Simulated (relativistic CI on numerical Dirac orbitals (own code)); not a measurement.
# Te XLIV (Te⁴³⁺): levels and lines, part 2 of 2

Aim: the low levels of Te⁴³⁺, their labels and the strongest lines; runs with one setting changed show what the result hangs on.

Calculated with an in-house relativistic CI code, version 2; Dirac-Coulomb-Breit CI, KLI orbitals optimised for each configuration.

**3. Slater integrals scaled by 0.9**

The run's settings:

```ini
atom Te  Z=52  charge=43  electrons=9
nucleus A=130  rms_radius_fm=4.7423
hamiltonian dirac-coulomb  breit=on  qed=on  c_scale=1
orbitals kli  potential=per-configuration
slater_scale 0.9
correlation none
mixing on
configurations
  [He] 2s2 2p5
  [He] 2s 2p6
  [He] 2p6 3s
  [He] 2p6 3p
  [He] 2p6 3d
  [He] 2s2 2p4 3s
  [He] 2s2 2p4 3p
  [He] 2s2 2p4 3d
  [He] 2s 2p5 3s
  [He] 2s 2p5 3p
  [He] 2s 2p5 3d
  [He] 2s2 2p4 4s
  [He] 2s2 2p4 4p
  [He] 2s2 2p4 4d
  [He] 2s2 2p4 4f
  [He] 2s 2p5 4s
end
```

From the record:

```text
{
  "status": "converged",
  "levels [i, E_cm, J2, conf, term, w_term, w_jj]": [
    [0, 0, 3, "2s2 2p5", "2P*", 0.9999, 0.9999],
    [1, 2286270.6, 1, "2s2 2p5", "2P*", 0.9999, 0.9999],
    [2, 4633785.5, 1, "2s 2p6", "2S", 0.9998, 0.9998],
    [3, 32078073, 5, "2s2 2p4 3s", "4P", 0.7092, 0.9969],
    [4, 32130644, 3, "2s2 2p4 3s", "2P", 0.5725, 0.9976],
    [5, 32362849, 1, "2s2 2p4 3s", "2S", 0.6156, 0.9937],
    [6, 32733056, 3, "2s2 2p4 3p", "4P*", 0.3372, 0.9946],
    [7, 32750981, 5, "2s2 2p4 3p", "2D*", 0.3566, 0.9963],
    [8, 33001588, 1, "2s2 2p4 3p", "2P*", 0.7272, 0.9748],
    [9, 33354302, 5, "2s2 2p4 3p", "2D*", 0.4954, 0.9945],
    [10, 33358400, 7, "2s2 2p4 3p", "4D*", 0.704, 0.998],
    [11, 33365346, 1, "2s2 2p4 3p", "2P*", 0.4756, 0.9781],
    "... 188 more rows left out ..."
  ],
  "n_levels_all": 207,
  "total_energy [Ha]": -4866.0524119,
  "configurations [conf, odd, states, E_av_cm, breit_Ha, qed_Ha, corr_Ha]": [
    ["2s2 2p5", 1, 6, 765207, 3.776, 3.275, "-"],
    ["2s 2p6", 0, 2, 4.64169e+06, 3.857, 3.094, "-"],
    ["2p6 3s", 0, 2, 4.13592e+07, 3.683, 2.953, "-"],
    ["2p6 3p", 1, 6, 4.23917e+07, 3.698, 2.905, "-"],
    ["2p6 3d", 0, 10, 4.34649e+07, 3.655, 2.901, "-"],
    ["2s2 2p4 3s", 0, 30, 3.36933e+07, 3.512, 3.318, "-"],
    ["2s2 2p4 3p", 1, 90, 3.47786e+07, 3.528, 3.268, "-"],
    ["2s2 2p4 3d", 0, 150, 3.5856e+07, 3.476, 3.265, "-"],
    ["2s 2p5 3s", 1, 24, 3.73617e+07, 3.582, 3.135, "-"],
    ["2s 2p5 3p", 0, 72, 3.84207e+07, 3.597, 3.086, "-"],
    ["2s 2p5 3d", 1, 120, 3.9496e+07, 3.55, 3.082, "-"],
    ["2s2 2p4 4s", 0, 30, 4.56113e+07, 3.474, 3.287, "-"],
    ["2s2 2p4 4p", 1, 90, 4.6058e+07, 3.48, 3.267, "-"],
    ["2s2 2p4 4d", 0, 150, 4.64795e+07, 3.459, 3.265, "-"],
    "... 2 more rows left out ..."
  ],
  "ionisation_energy [eV]": 7242.68
}
```

It took 0.5 s on 1 thread, shared host.

Shifts of the excitation energies against the main run, counted from its lowest level (eV):

```tsv
level	main run	shift
2p5 2P°1/2	283.44	+0.02
2s 2p6 2S1/2	574.36	+0.16
2p4 3s [2p3/2^2 3s] J=5/2	3976.21	+0.96
2p4 3s [2p3/2^2 3s] J=3/2	3983.47	+0.22
2p4 3s [2p3/2^2 3s] J=1/2	4014.71	-2.23
2p4 3p [2p3/2^2 3p1/2] J=3/2°	4057.07	+1.31
2p4 3p [2p3/2^2 3p1/2] J=5/2°	4059.68	+0.92
2p4 3p [2p3/2^2 3p1/2] J=1/2°	4093.25	-1.58
2p4 3p [2p3/2^2 3p3/2] J=5/2°	4134.21	+1.20
2p4 3p [2p3/2^2 3p3/2] J=7/2°	4134.87	+1.05
2p4 3p [2p3/2^2 3p3/2] J=1/2°	4135.94	+0.84
2p4 3p [2p3/2^2 3p3/2] J=3/2°	4164.37	-1.60
```

**4. Without the Breit term**

Changes to the settings of step 3:

```diff
@@ -2,5 +2,5 @@
 nucleus A=130  rms_radius_fm=4.7423
-hamiltonian dirac-coulomb  breit=on  qed=on  c_scale=1
+hamiltonian dirac-coulomb  breit=off  qed=on  c_scale=1
 orbitals kli  potential=per-configuration
-slater_scale 0.9
+slater_scale 1
 correlation none
```

From the record:

```text
{
  "status": "converged",
  "levels [i, E_cm, J2, conf, term, w_term, w_jj]": [
    [0, 0, 3, "2s2 2p5", "2P*", 0.9999, 0.9999],
    [1, 2318100.8, 1, "2s2 2p5", "2P*", 0.9999, 0.9999],
    [2, 4625302.4, 1, "2s 2p6", "2S", 0.9997, 0.9997],
    [3, 32118480, 5, "2s2 2p4 3s", "4P", 0.7114, 0.9965],
    [4, 32175531, 3, "2s2 2p4 3s", "2P", 0.5725, 0.9973],
    [5, 32406483, 1, "2s2 2p4 3s", "2S", 0.6125, 0.9928],
    [6, 32755248, 3, "2s2 2p4 3p", "4P*", 0.3398, 0.9938],
    [7, 32782988, 5, "2s2 2p4 3p", "2D*", 0.3553, 0.9958],
    [8, 33030231, 1, "2s2 2p4 3p", "2P*", 0.7265, 0.9711],
    [9, 33393307, 5, "2s2 2p4 3p", "2D*", 0.4931, 0.9935],
    [10, 33399796, 7, "2s2 2p4 3p", "4D*", 0.7057, 0.9977],
    [11, 33404358, 1, "2s2 2p4 3p", "2P*", 0.473, 0.9746],
    "... 188 more rows left out ..."
  ],
  "n_levels_all": 207,
  "total_energy [Ha]": -4869.8762652,
  "configurations [conf, odd, states, E_av_cm, breit_Ha, qed_Ha, corr_Ha]": [
    ["2s2 2p5", 1, 6, 775792, 3.776, 3.275, "-"],
    ["2s 2p6", 0, 2, 4.63433e+06, 3.857, 3.094, "-"],
    ["2p6 3s", 0, 2, 4.13902e+07, 3.683, 2.953, "-"],
    ["2p6 3p", 1, 6, 4.24193e+07, 3.698, 2.905, "-"],
    ["2p6 3d", 0, 10, 4.35019e+07, 3.655, 2.901, "-"],
    ["2s2 2p4 3s", 0, 30, 3.37618e+07, 3.512, 3.318, "-"],
    ["2s2 2p4 3p", 1, 90, 3.48436e+07, 3.528, 3.268, "-"],
    ["2s2 2p4 3d", 0, 150, 3.59323e+07, 3.476, 3.265, "-"],
    ["2s 2p5 3s", 1, 24, 3.74148e+07, 3.582, 3.135, "-"],
    ["2s 2p5 3p", 0, 72, 3.84704e+07, 3.597, 3.086, "-"],
    ["2s 2p5 3d", 1, 120, 3.95561e+07, 3.55, 3.082, "-"],
    ["2s2 2p4 4s", 0, 30, 4.56881e+07, 3.474, 3.287, "-"],
    ["2s2 2p4 4p", 1, 90, 4.61334e+07, 3.48, 3.267, "-"],
    ["2s2 2p4 4d", 0, 150, 4.65596e+07, 3.459, 3.265, "-"],
    "... 2 more rows left out ..."
  ],
  "ionisation_energy [eV]": 7249.73
}
```

It took 0.28 s on 1 thread, shared host.

Shifts of the excitation energies against the main run, counted from its lowest level (eV):

```tsv
level	main run	shift
2p5 2P°1/2	283.44	+3.97
2s 2p6 2S1/2	574.36	-0.89
2p4 3s [2p3/2^2 3s] J=5/2	3976.21	+5.97
2p4 3s [2p3/2^2 3s] J=3/2	3983.47	+5.79
2p4 3s [2p3/2^2 3s] J=1/2	4014.71	+3.18
2p4 3p [2p3/2^2 3p1/2] J=3/2°	4057.07	+4.06
2p4 3p [2p3/2^2 3p1/2] J=5/2°	4059.68	+4.89
2p4 3p [2p3/2^2 3p1/2] J=1/2°	4093.25	+1.97
2p4 3p [2p3/2^2 3p3/2] J=5/2°	4134.21	+6.03
2p4 3p [2p3/2^2 3p3/2] J=7/2°	4134.87	+6.18
2p4 3p [2p3/2^2 3p3/2] J=1/2°	4135.94	+5.67
2p4 3p [2p3/2^2 3p3/2] J=3/2°	4164.37	+4.67
```

**5. The first 3 configurations alone**

The run's settings:

```ini
atom Te  Z=52  charge=43  electrons=9
nucleus A=130  rms_radius_fm=4.7423
hamiltonian dirac-coulomb  breit=on  qed=on  c_scale=1
orbitals kli  potential=per-configuration
slater_scale 1
correlation none
mixing on
configurations
  [He] 2s2 2p5
  [He] 2s 2p6
  [He] 2p6 3s
end
```

From the record:

```text
{
  "status": "converged",
  "levels [i, E_cm, J2, conf, term, w_term, w_jj]": [
    [0, 0, 3, "2s2 2p5", "2P*", 1, 1],
    [1, 2285707.5, 1, "2s2 2p5", "2P*", 1, 1],
    [2, 4638380.7, 1, "2s 2p6", "2S", 1, 1],
    [3, 41355929, 1, "2p6 3s", "2S", 1, 1]
  ],
  "n_levels_all": 4,
  "total_energy [Ha]": -4866.0373534,
  "configurations [conf, odd, states, E_av_cm, breit_Ha, qed_Ha, corr_Ha]": [
    ["2s2 2p5", 1, 6, 761902, 3.776, 3.275, "-"],
    ["2s 2p6", 0, 2, 4.63839e+06, 3.857, 3.094, "-"],
    ["2p6 3s", 0, 2, 4.13559e+07, 3.683, 2.953, "-"]
  ]
}
```

It took 0.044 s on 1 thread, shared host.

Shifts of the excitation energies against the main run, counted from its lowest level (eV): (levels that can't be paired are left out)

```tsv
level	main run	shift
2p5 2P°1/2	283.44	-0.05
2s 2p6 2S1/2	574.36	+0.73
```

**6. What each setting moved**

What follows sums up all 2 parts.

| run | time | mean size of shift, levels followed (cm⁻¹) | lowest level | ionisation energy (eV) |
| --- | --- | --- | --- | --- |
| main run | 0.5 s | 0 | 2p5 2P°3/2 | 7242.1 |
| Slater integrals scaled by 0.9 | 0.5 s | 8123 | 2p5 2P°3/2 | 7242.7 |
| without the Breit term | 0.28 s | 35811 | 2p5 2P°3/2 | 7249.7 |
| the first 3 configurations alone | 0.044 s | 3120 | 2p5 2P°3/2 | - |

The tabulated theoretical ionisation energy (NIST) is 7243 eV.

**7. Outcome**

| quantity | value |
| --- | --- |
| lowest level | 2p5 2P°3/2 |
| first excitation | 2p5 2P°1/2, 283.44 eV |
| lowest level of the other parity | 2s 2p6 2S1/2, 574.36 eV |
| levels in the model | 207 |
| fastest E1 line (by rate) to the lowest level among the lowest 200 of 207 levels | 0.2730 nm, from 2p4 3d [2p1/2 2p3/2^3 3d3/2] J=5/2 (ii) |
| ionisation energy | 7242.1 eV |
| ionisation energy, tabulated theoretical (NIST) | 7243 eV |

What this shows: The lowest level is 2p5 2P°3/2, 100 % pure in LS and 100 % in jj coupling; over the low levels the means are 63 and 99 %, so jj coupling describes them better. The ionisation energy agrees with the tabulated theoretical value within its uncertainty of 4 eV. Of the changes tried, the run «without the Breit term» moves the low levels most, by 35811 cm⁻¹ on average. Lifetimes count radiative decay inside the model alone.
